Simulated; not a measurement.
**GaO₂ (doublet): PBE, BLYP, r2SCAN, B97M-V, PBE0, B3LYP, wB97M-V over vertical spin and charge gaps, def2-QZVPP**

How well do these functionals follow the top wave-function level for GaO₂ (doublet) over vertical spin and charge gaps?

Program: an electronic-structure code, Gaussian basis. Level of theory: def2-QZVPP, all electrons in the functionals. These are calculated values, not measurements.

To be run: PBE, BLYP, r2SCAN, B97M-V, PBE0, B3LYP, wB97M-V, at charge 0, doublet; charge 0, quartet; charge 1, singlet; charge 1, triplet.

8 further runs of the same task are left out: 1 that didn't finish, 7 set aside as unsound or not needed.

## 1. The system

The geometry is a PBE0/def2-TZVP stationary point (not a proven minimum). No spin-orbit coupling is included. The filled d shell of Ga may be among the frozen orbitals whatever the setting's name suggests; the logs give the count.

3 atoms, charge 0, spin multiplicity 2.

Atoms are counted from 1 here; the program's logs count them from 0.

Bond lengths: Ga1–O2 1.857 Å, O2–O3 1.292 Å. Angles: Ga1–O2–O3 180.0°.

No dispersion term is added; B97M-V, wB97M-V hold VV10 nonlocal correlation. B3LYP takes the VWN-RPA correlation.

The geometry shown and the zero of energy belong to the point charge 0, doublet. The yardstick, RCCSD(T), and other wave-function levels (R restricted, U unrestricted, valence and pair active spaces) come from earlier runs.

## 2. PBE, charge 0, doublet

File in.yaml:

```yaml
crystal:
  periodic: [false, false, false]
  atoms:
    - {symbol: Ga, position_ang: [0.000000, 0.000000, 1.669000]}
    - {symbol: O, position_ang: [0.000000, 0.000000, -0.188300]}
    - {symbol: O, position_ang: [0.000000, 0.000000, -1.480700]}
basis:
  gaussian: {orbitals: "def2-QZVPP.json"}
magnetization: {spin_polarized: true, initial_magnetization: 1}
hamiltonian: {xc: {name: PBE}}
output: {orbitals: {seedname: orbitals}}
```

Started as:

```console
> dft run in.yaml --threads 1 --pin off --events-out ev --progress --plain --max-ram 2393MiB
```

The log of the run, cut to the lines that bear on the results:

```text
Functional definition: PBE
  name "PBE"
  cite "Perdew, Burke & Ernzerhof, Phys. Rev. Lett. 77, 3865 (1996) doi:10.1103/PhysRevLett.77.3865"
  parent pbe
[...]
865 factors; their error is unknown
[...]
mean field -56460.35979796 eV, -2074.8799523686 hartree, gradient 1.2e-5 eV, S^2 0.754231; 4 other end points of the search recorded, 0 dependent functions left out
reference -56460.35983496 eV, -2074.8799537285 hartree; 24, 23 occupied and 179, 180 virtual orbitals, 865 factors
Total energy: -56460.35983496 eV, -2074.8799537285 hartree
```

It took 21 s on 1 thread of Arm Neoverse V1, shared host; peak memory 0.38 GiB.

From the report: ⟨S²⟩ of the determinant 0.754 (pure doublet: 0.75).

## 3. PBE, charge 0, quartet

Changes to in.yaml since step 2:

```diff
@@ -8,3 +8,3 @@
   gaussian: {orbitals: "def2-QZVPP.json"}
-magnetization: {spin_polarized: true, initial_magnetization: 1}
+magnetization: {spin_polarized: true, initial_magnetization: 3}
 hamiltonian: {xc: {name: PBE}}
```

The command is unchanged.

The log of the run, cut to the lines that bear on the results:

```text
Functional definition: PBE
  name "PBE"
  cite "Perdew, Burke & Ernzerhof, Phys. Rev. Lett. 77, 3865 (1996) doi:10.1103/PhysRevLett.77.3865"
  parent pbe
[...]
865 factors; their error is unknown
[...]
mean field -56457.00843924 eV, -2074.7567922072 hartree, gradient 1.1e-6 eV, S^2 3.758838; 14 other end points of the search recorded, 0 dependent functions left out
reference -56457.00847824 eV, -2074.7567936407 hartree; 25, 22 occupied and 178, 181 virtual orbitals, 865 factors
Total energy: -56457.00847824 eV, -2074.7567936407 hartree
```

Wall time 65 s (1 thread of Arm Neoverse V1, shared host); peak memory 0.46 GiB.

From the report: ⟨S²⟩ of the determinant 3.759 (pure quartet: 3.75).

From charge 0, doublet: +77.3 kcal/mol.

## 4. PBE, charge 1, singlet

Changes to in.yaml since step 3:

```diff
@@ -8,3 +8,4 @@
   gaussian: {orbitals: "def2-QZVPP.json"}
-magnetization: {spin_polarized: true, initial_magnetization: 3}
+total_charge: 1
+magnetization: {spin_polarized: true, initial_magnetization: 0}
 hamiltonian: {xc: {name: PBE}}
```

Launched as before.

The log of the run, cut to the lines that bear on the results:

```text
Functional definition: PBE
  name "PBE"
  cite "Perdew, Burke & Ernzerhof, Phys. Rev. Lett. 77, 3865 (1996) doi:10.1103/PhysRevLett.77.3865"
  parent pbe
[...]
865 factors; their error is unknown
[...]
mean field -56451.41058687 eV, -2074.5510749270 hartree, gradient 2.2e-5 eV, S^2 1.002543; 9 other end points of the search recorded, 0 dependent functions left out
reference -56451.41062109 eV, -2074.5510761847 hartree; 23, 23 occupied and 180, 180 virtual orbitals, 865 factors
Total energy: -56451.41062109 eV, -2074.5510761847 hartree
```

Run time: 47 s. Hardware: 1 thread of Arm Neoverse V1, shared host; peak memory 0.48 GiB.

From the report: ⟨S²⟩ of the determinant 1.003 (pure singlet: 0.00). The determinant is far from a pure spin state, so its energy mixes those of several spin states (harmless only where they are near-degenerate, as at dissociation).

From charge 0, doublet: +206.4 kcal/mol.

## 5. PBE, charge 1, triplet

Changes to in.yaml since step 4:

```diff
@@ -9,3 +9,3 @@
 total_charge: 1
-magnetization: {spin_polarized: true, initial_magnetization: 0}
+magnetization: {spin_polarized: true, initial_magnetization: 2}
 hamiltonian: {xc: {name: PBE}}
```

Same command.

The log of the run, cut to the lines that bear on the results:

```text
Functional definition: PBE
  name "PBE"
  cite "Perdew, Burke & Ernzerhof, Phys. Rev. Lett. 77, 3865 (1996) doi:10.1103/PhysRevLett.77.3865"
  parent pbe
[...]
865 factors; their error is unknown
[...]
mean field -56451.79625041 eV, -2074.5652478007 hartree, gradient 6.9e-6 eV, S^2 2.005900; 5 other end points of the search recorded, 0 dependent functions left out
reference -56451.79628486 eV, -2074.5652490668 hartree; 24, 22 occupied and 179, 181 virtual orbitals, 865 factors
Total energy: -56451.79628486 eV, -2074.5652490668 hartree
```

It took 20 s on 1 thread of Arm Neoverse V1, shared host; peak memory 0.39 GiB.

From the report: ⟨S²⟩ of the determinant 2.006 (pure triplet: 2.00).

From charge 0, doublet: +197.5 kcal/mol.

## 6. BLYP, charge 0, doublet

Changes to in.yaml since step 5:

```diff
@@ -8,5 +8,3 @@
   gaussian: {orbitals: "def2-QZVPP.json"}
-total_charge: 1
-magnetization: {spin_polarized: true, initial_magnetization: 2}
-hamiltonian: {xc: {name: PBE}}
-output: {orbitals: {seedname: orbitals}}
+magnetization: {spin_polarized: true, initial_magnetization: 1}
+hamiltonian: {xc: {name: BLYP}}
```

Same command.

The log of the run, cut to the lines that bear on the results:

```text
Functional definition: BLYP
  name "BLYP"
  cite "Becke, Phys. Rev. A 38, 3098 (1988) doi:10.1103/PhysRevA.38.3098"
  cite "Lee, Yang & Parr, Phys. Rev. B 37, 785 (1988) doi:10.1103/PhysRevB.37.785"
[...]
865 factors; their error is unknown
[...]
mean field -56474.27223247 eV, -2075.3912249068 hartree, gradient 6.8e-6 eV, S^2 0.754400; 4 other end points of the search recorded, 0 dependent functions left out
reference -56474.27251346 eV, -2075.3912352329 hartree; 24, 23 occupied and 179, 180 virtual orbitals, 865 factors
Total energy: -56474.27251346 eV, -2075.3912352329 hartree
```

It took 22 s on 1 thread of Arm Neoverse V1, shared host; peak memory 0.39 GiB.

From the report: ⟨S²⟩ of the determinant 0.754 (pure doublet: 0.75).

## 7. BLYP, charge 0, quartet

Changes to in.yaml since step 6:

```diff
@@ -8,3 +8,3 @@
   gaussian: {orbitals: "def2-QZVPP.json"}
-magnetization: {spin_polarized: true, initial_magnetization: 1}
+magnetization: {spin_polarized: true, initial_magnetization: 3}
 hamiltonian: {xc: {name: BLYP}}
```

The command is unchanged.

The log of the run, cut to the lines that bear on the results:

```text
Functional definition: BLYP
  name "BLYP"
  cite "Becke, Phys. Rev. A 38, 3098 (1988) doi:10.1103/PhysRevA.38.3098"
  cite "Lee, Yang & Parr, Phys. Rev. B 37, 785 (1988) doi:10.1103/PhysRevB.37.785"
[...]
865 factors; their error is unknown
[...]
mean field -56470.82303896 eV, -2075.2644693831 hartree, gradient 2.0e-6 eV, S^2 3.758307; 16 other end points of the search recorded, 0 dependent functions left out
reference -56470.82330399 eV, -2075.2644791229 hartree; 25, 22 occupied and 178, 181 virtual orbitals, 865 factors
Total energy: -56470.82330399 eV, -2075.2644791229 hartree
```

Run time: 70 s. Hardware: 1 thread of Arm Neoverse V1, shared host; peak memory 0.5 GiB.

From the report: ⟨S²⟩ of the determinant 3.758 (pure quartet: 3.75).

From charge 0, doublet: +79.5 kcal/mol.

## 8. BLYP, charge 1, singlet

Changes to in.yaml since step 7:

```diff
@@ -8,3 +8,4 @@
   gaussian: {orbitals: "def2-QZVPP.json"}
-magnetization: {spin_polarized: true, initial_magnetization: 3}
+total_charge: 1
+magnetization: {spin_polarized: true, initial_magnetization: 0}
 hamiltonian: {xc: {name: BLYP}}
```

Launched as before.

The log of the run, cut to the lines that bear on the results:

```text
Functional definition: BLYP
  name "BLYP"
  cite "Becke, Phys. Rev. A 38, 3098 (1988) doi:10.1103/PhysRevA.38.3098"
  cite "Lee, Yang & Parr, Phys. Rev. B 37, 785 (1988) doi:10.1103/PhysRevB.37.785"
[...]
865 factors; their error is unknown
[...]
mean field -56465.38458015 eV, -2075.0646097083 hartree, gradient 5.2e-6 eV, S^2 1.002666; 11 other end points of the search recorded, 0 dependent functions left out
reference -56465.38484086 eV, -2075.0646192891 hartree; 23, 23 occupied and 180, 180 virtual orbitals, 865 factors
Total energy: -56465.38484086 eV, -2075.0646192891 hartree
```

Run time: 64 s. Hardware: 1 thread of Arm Neoverse V1, shared host; peak memory 0.49 GiB.

From the report: ⟨S²⟩ of the determinant 1.003 (pure singlet: 0.00). The determinant is far from a pure spin state, so its energy mixes those of several spin states (harmless only where they are near-degenerate, as at dissociation).

From charge 0, doublet: +205.0 kcal/mol.

## 9. BLYP, charge 1, triplet

Changes to in.yaml since step 8:

```diff
@@ -9,3 +9,3 @@
 total_charge: 1
-magnetization: {spin_polarized: true, initial_magnetization: 0}
+magnetization: {spin_polarized: true, initial_magnetization: 2}
 hamiltonian: {xc: {name: BLYP}}
```

Launched as before.

The log of the run, cut to the lines that bear on the results:

```text
Functional definition: BLYP
  name "BLYP"
  cite "Becke, Phys. Rev. A 38, 3098 (1988) doi:10.1103/PhysRevA.38.3098"
  cite "Lee, Yang & Parr, Phys. Rev. B 37, 785 (1988) doi:10.1103/PhysRevB.37.785"
[...]
865 factors; their error is unknown
[...]
mean field -56465.76604042 eV, -2075.0786281147 hartree, gradient 1.7e-5 eV, S^2 2.006185; 5 other end points of the search recorded, 0 dependent functions left out
reference -56465.76630198 eV, -2075.0786377267 hartree; 24, 22 occupied and 179, 181 virtual orbitals, 865 factors
Total energy: -56465.76630198 eV, -2075.0786377267 hartree
```

It took 22 s on 1 thread of Arm Neoverse V1, shared host; peak memory 0.39 GiB.

From the report: ⟨S²⟩ of the determinant 2.006 (pure triplet: 2.00).

From charge 0, doublet: +196.2 kcal/mol.

## 10. r2SCAN, charge 0, doublet

Changes to in.yaml since step 9:

```diff
@@ -8,4 +8,3 @@
   gaussian: {orbitals: "def2-QZVPP.json"}
-total_charge: 1
-magnetization: {spin_polarized: true, initial_magnetization: 2}
-hamiltonian: {xc: {name: BLYP}}
+magnetization: {spin_polarized: true, initial_magnetization: 1}
+hamiltonian: {xc: {name: r2SCAN}}
```

Same command.

The log of the run, cut to the lines that bear on the results:

```text
Functional definition: r2SCAN
  name "r2SCAN"
  cite "Furness, Kaplan, Ning, Perdew & Sun, J. Phys. Chem. Lett. 11, 8208 (2020) doi:10.1021/acs.jpclett.0c02405"
  cite "Furness, Kaplan, Ning, Perdew & Sun, J. Phys. Chem. Lett. 11, 9248 (2020) doi:10.1021/acs.jpclett.0c03077"
  parent r2scan
[...]
865 factors; their error is unknown
[...]
mean field -56469.67552378 eV, -2075.2222989780 hartree, gradient 1.5e-5 eV, S^2 0.758571; 4 other end points of the search recorded, 0 dependent functions left out
reference -56469.67553931 eV, -2075.2222995487 hartree; 24, 23 occupied and 179, 180 virtual orbitals, 865 factors
Total energy: -56469.67553931 eV, -2075.2222995487 hartree
```

Wall time 45 s (1 thread of Arm Neoverse V1, shared host); peak memory 0.43 GiB.

From the report: ⟨S²⟩ of the determinant 0.759 (pure doublet: 0.75).

## 11. r2SCAN, charge 0, quartet

Changes to in.yaml since step 10:

```diff
@@ -8,3 +8,3 @@
   gaussian: {orbitals: "def2-QZVPP.json"}
-magnetization: {spin_polarized: true, initial_magnetization: 1}
+magnetization: {spin_polarized: true, initial_magnetization: 3}
 hamiltonian: {xc: {name: r2SCAN}}
```

Launched as before.

The log of the run, cut to the lines that bear on the results:

```text
Functional definition: r2SCAN
  name "r2SCAN"
  cite "Furness, Kaplan, Ning, Perdew & Sun, J. Phys. Chem. Lett. 11, 8208 (2020) doi:10.1021/acs.jpclett.0c02405"
  cite "Furness, Kaplan, Ning, Perdew & Sun, J. Phys. Chem. Lett. 11, 9248 (2020) doi:10.1021/acs.jpclett.0c03077"
  parent r2scan
[...]
865 factors; their error is unknown
[...]
mean field -56466.40766886 eV, -2075.1022075248 hartree, gradient 1.8e-6 eV, S^2 3.774445; 16 other end points of the search recorded, 0 dependent functions left out
reference -56466.40768765 eV, -2075.1022082153 hartree; 25, 22 occupied and 178, 181 virtual orbitals, 865 factors
Total energy: -56466.40768765 eV, -2075.1022082153 hartree
```

Run time: 2.9 min. Hardware: 1 thread of Arm Neoverse V1, shared host; peak memory 0.54 GiB.

From the report: ⟨S²⟩ of the determinant 3.774 (pure quartet: 3.75).

From charge 0, doublet: +75.4 kcal/mol.

## 12. r2SCAN, charge 1, singlet

Changes to in.yaml since step 11:

```diff
@@ -8,3 +8,4 @@
   gaussian: {orbitals: "def2-QZVPP.json"}
-magnetization: {spin_polarized: true, initial_magnetization: 3}
+total_charge: 1
+magnetization: {spin_polarized: true, initial_magnetization: 0}
 hamiltonian: {xc: {name: r2SCAN}}
```

The command is unchanged.

The log of the run, cut to the lines that bear on the results:

```text
Functional definition: r2SCAN
  name "r2SCAN"
  cite "Furness, Kaplan, Ning, Perdew & Sun, J. Phys. Chem. Lett. 11, 8208 (2020) doi:10.1021/acs.jpclett.0c02405"
  cite "Furness, Kaplan, Ning, Perdew & Sun, J. Phys. Chem. Lett. 11, 9248 (2020) doi:10.1021/acs.jpclett.0c03077"
  parent r2scan
[...]
865 factors; their error is unknown
[...]
mean field -56460.60809338 eV, -2074.8890770568 hartree, gradient 7.6e-5 eV, S^2 1.005655; 10 other end points of the search recorded, 0 dependent functions left out
reference -56460.60810579 eV, -2074.8890775129 hartree; 23, 23 occupied and 180, 180 virtual orbitals, 865 factors
Total energy: -56460.60810579 eV, -2074.8890775129 hartree
```

It took 2.5 min on 1 thread of Arm Neoverse V1, shared host; peak memory 0.56 GiB.

From the report: ⟨S²⟩ of the determinant 1.006 (pure singlet: 0.00). The determinant is far from a pure spin state, so its energy mixes those of several spin states (harmless only where they are near-degenerate, as at dissociation).

From charge 0, doublet: +209.1 kcal/mol.

## 13. r2SCAN, charge 1, triplet

Changes to in.yaml since step 12:

```diff
@@ -9,3 +9,3 @@
 total_charge: 1
-magnetization: {spin_polarized: true, initial_magnetization: 0}
+magnetization: {spin_polarized: true, initial_magnetization: 2}
 hamiltonian: {xc: {name: r2SCAN}}
```

The command is unchanged.

The log of the run, cut to the lines that bear on the results:

```text
Functional definition: r2SCAN
  name "r2SCAN"
  cite "Furness, Kaplan, Ning, Perdew & Sun, J. Phys. Chem. Lett. 11, 8208 (2020) doi:10.1021/acs.jpclett.0c02405"
  cite "Furness, Kaplan, Ning, Perdew & Sun, J. Phys. Chem. Lett. 11, 9248 (2020) doi:10.1021/acs.jpclett.0c03077"
  parent r2scan
[...]
865 factors; their error is unknown
[...]
mean field -56461.10410950 eV, -2074.9073053132 hartree, gradient 7.2e-5 eV, S^2 2.012542; 5 other end points of the search recorded, 0 dependent functions left out
reference -56461.10412192 eV, -2074.9073057696 hartree; 24, 22 occupied and 179, 181 virtual orbitals, 865 factors
Total energy: -56461.10412192 eV, -2074.9073057696 hartree
```

Run time: 41 s. Hardware: 1 thread of Arm Neoverse V1, shared host; peak memory 0.44 GiB.

From the report: ⟨S²⟩ of the determinant 2.013 (pure triplet: 2.00).

From charge 0, doublet: +197.7 kcal/mol.

## 14. B97M-V, charge 0, doublet

Changes to in.yaml since step 13:

```diff
@@ -8,4 +8,3 @@
   gaussian: {orbitals: "def2-QZVPP.json"}
-total_charge: 1
-magnetization: {spin_polarized: true, initial_magnetization: 2}
-hamiltonian: {xc: {name: r2SCAN}}
+magnetization: {spin_polarized: true, initial_magnetization: 1}
+hamiltonian: {xc: {name: B97M-V}}
```

Launched as before.

The log of the run, cut to the lines that bear on the results:

```text
Functional definition: B97M-V
  name "B97M-V"
  cite "Mardirossian & Head-Gordon, J. Chem. Phys. 142, 074111 (2015) doi:10.1063/1.4907719"
  cite "Becke, J. Chem. Phys. 107, 8554 (1997) doi:10.1063/1.475007"
  cite "Vydrov & Van Voorhis, J. Chem. Phys. 133, 244103 (2010) doi:10.1063/1.3521275"
  # Of w^i u^j: cxij and so on, Table III.
[...]
  gx(w, u) = cx00 + cx01*u + cx02*u^2 + (cx10 + cx11*u)*w
[...]
  gos(w, u) = cos00 + cos01*u + cos03*u^3 + cos10*w + cos32*w^3*u^2
[...]
      + integral(e_c_pw_mod_opposite_spin*gos(b97_w_opposite, b97_u_opposite)) + vv10(b, c)
865 factors; their error is unknown
[...]
mean field -56460.43359417 eV, -2074.8826643294 hartree, gradient 5.5e-5 eV, S^2 0.756680; 4 other end points of the search recorded, 0 dependent functions left out
reference -56460.43364607 eV, -2074.8826662366 hartree; 24, 23 occupied and 179, 180 virtual orbitals, 865 factors
Total energy: -56460.43364607 eV, -2074.8826662366 hartree
```

It took 54 s on 1 thread of Arm Neoverse V1, shared host; peak memory 0.5 GiB.

From the report: ⟨S²⟩ of the determinant 0.757 (pure doublet: 0.75).

## 15. B97M-V, charge 0, quartet

Changes to in.yaml since step 14:

```diff
@@ -8,3 +8,3 @@
   gaussian: {orbitals: "def2-QZVPP.json"}
-magnetization: {spin_polarized: true, initial_magnetization: 1}
+magnetization: {spin_polarized: true, initial_magnetization: 3}
 hamiltonian: {xc: {name: B97M-V}}
```

The command is unchanged.

The log of the run, cut to the lines that bear on the results:

```text
Functional definition: B97M-V
  name "B97M-V"
  cite "Mardirossian & Head-Gordon, J. Chem. Phys. 142, 074111 (2015) doi:10.1063/1.4907719"
  cite "Becke, J. Chem. Phys. 107, 8554 (1997) doi:10.1063/1.475007"
  cite "Vydrov & Van Voorhis, J. Chem. Phys. 133, 244103 (2010) doi:10.1063/1.3521275"
  # Of w^i u^j: cxij and so on, Table III.
[...]
  gx(w, u) = cx00 + cx01*u + cx02*u^2 + (cx10 + cx11*u)*w
[...]
  gos(w, u) = cos00 + cos01*u + cos03*u^3 + cos10*w + cos32*w^3*u^2
[...]
      + integral(e_c_pw_mod_opposite_spin*gos(b97_w_opposite, b97_u_opposite)) + vv10(b, c)
865 factors; their error is unknown
[...]
mean field -56456.94033894 eV, -2074.7542895674 hartree, gradient 3.6e-6 eV, S^2 3.764198; 13 other end points of the search recorded, 0 dependent functions left out
reference -56456.94039479 eV, -2074.7542916199 hartree; 25, 22 occupied and 178, 181 virtual orbitals, 865 factors
Total energy: -56456.94039479 eV, -2074.7542916199 hartree
```

Run time: 3.9 min. Hardware: 1 thread of Arm Neoverse V1, shared host; peak memory 0.63 GiB.

From the report: ⟨S²⟩ of the determinant 3.764 (pure quartet: 3.75).

From charge 0, doublet: +80.6 kcal/mol.

## 16. B97M-V, charge 1, singlet

Changes to in.yaml since step 15:

```diff
@@ -8,3 +8,4 @@
   gaussian: {orbitals: "def2-QZVPP.json"}
-magnetization: {spin_polarized: true, initial_magnetization: 3}
+total_charge: 1
+magnetization: {spin_polarized: true, initial_magnetization: 0}
 hamiltonian: {xc: {name: B97M-V}}
```

The command is unchanged.

The log of the run, cut to the lines that bear on the results:

```text
Functional definition: B97M-V
  name "B97M-V"
  cite "Mardirossian & Head-Gordon, J. Chem. Phys. 142, 074111 (2015) doi:10.1063/1.4907719"
  cite "Becke, J. Chem. Phys. 107, 8554 (1997) doi:10.1063/1.475007"
  cite "Vydrov & Van Voorhis, J. Chem. Phys. 133, 244103 (2010) doi:10.1063/1.3521275"
  # Of w^i u^j: cxij and so on, Table III.
[...]
  gx(w, u) = cx00 + cx01*u + cx02*u^2 + (cx10 + cx11*u)*w
[...]
  gos(w, u) = cos00 + cos01*u + cos03*u^3 + cos10*w + cos32*w^3*u^2
[...]
      + integral(e_c_pw_mod_opposite_spin*gos(b97_w_opposite, b97_u_opposite)) + vv10(b, c)
865 factors; their error is unknown
[...]
mean field -56451.31678238 eV, -2074.5476276758 hartree, gradient 6.3e-5 eV, S^2 1.004771; 13 other end points of the search recorded, 0 dependent functions left out
reference -56451.31683239 eV, -2074.5476295136 hartree; 23, 23 occupied and 180, 180 virtual orbitals, 865 factors
Total energy: -56451.31683239 eV, -2074.5476295136 hartree
```

It took 2.5 min on 1 thread of Arm Neoverse V1, shared host; peak memory 0.57 GiB.

From the report: ⟨S²⟩ of the determinant 1.005 (pure singlet: 0.00). The determinant is far from a pure spin state, so its energy mixes those of several spin states (harmless only where they are near-degenerate, as at dissociation).

From charge 0, doublet: +210.2 kcal/mol.

## 17. B97M-V, charge 1, triplet

Changes to in.yaml since step 16:

```diff
@@ -9,3 +9,3 @@
 total_charge: 1
-magnetization: {spin_polarized: true, initial_magnetization: 0}
+magnetization: {spin_polarized: true, initial_magnetization: 2}
 hamiltonian: {xc: {name: B97M-V}}
```

Launched as before.

The log of the run, cut to the lines that bear on the results:

```text
Functional definition: B97M-V
  name "B97M-V"
  cite "Mardirossian & Head-Gordon, J. Chem. Phys. 142, 074111 (2015) doi:10.1063/1.4907719"
  cite "Becke, J. Chem. Phys. 107, 8554 (1997) doi:10.1063/1.475007"
  cite "Vydrov & Van Voorhis, J. Chem. Phys. 133, 244103 (2010) doi:10.1063/1.3521275"
  # Of w^i u^j: cxij and so on, Table III.
[...]
  gx(w, u) = cx00 + cx01*u + cx02*u^2 + (cx10 + cx11*u)*w
[...]
  gos(w, u) = cos00 + cos01*u + cos03*u^3 + cos10*w + cos32*w^3*u^2
[...]
      + integral(e_c_pw_mod_opposite_spin*gos(b97_w_opposite, b97_u_opposite)) + vv10(b, c)
865 factors; their error is unknown
[...]
mean field -56451.82494921 eV, -2074.5663024620 hartree, gradient 2.9e-5 eV, S^2 2.012552; 5 other end points of the search recorded, 0 dependent functions left out
reference -56451.82499924 eV, -2074.5663043007 hartree; 24, 22 occupied and 179, 181 virtual orbitals, 865 factors
Total energy: -56451.82499924 eV, -2074.5663043007 hartree
```

Wall time 60 s (1 thread of Arm Neoverse V1, shared host); peak memory 0.5 GiB.

From the report: ⟨S²⟩ of the determinant 2.013 (pure triplet: 2.00).

From charge 0, doublet: +198.5 kcal/mol.

(Continued in part 2 of 2.)
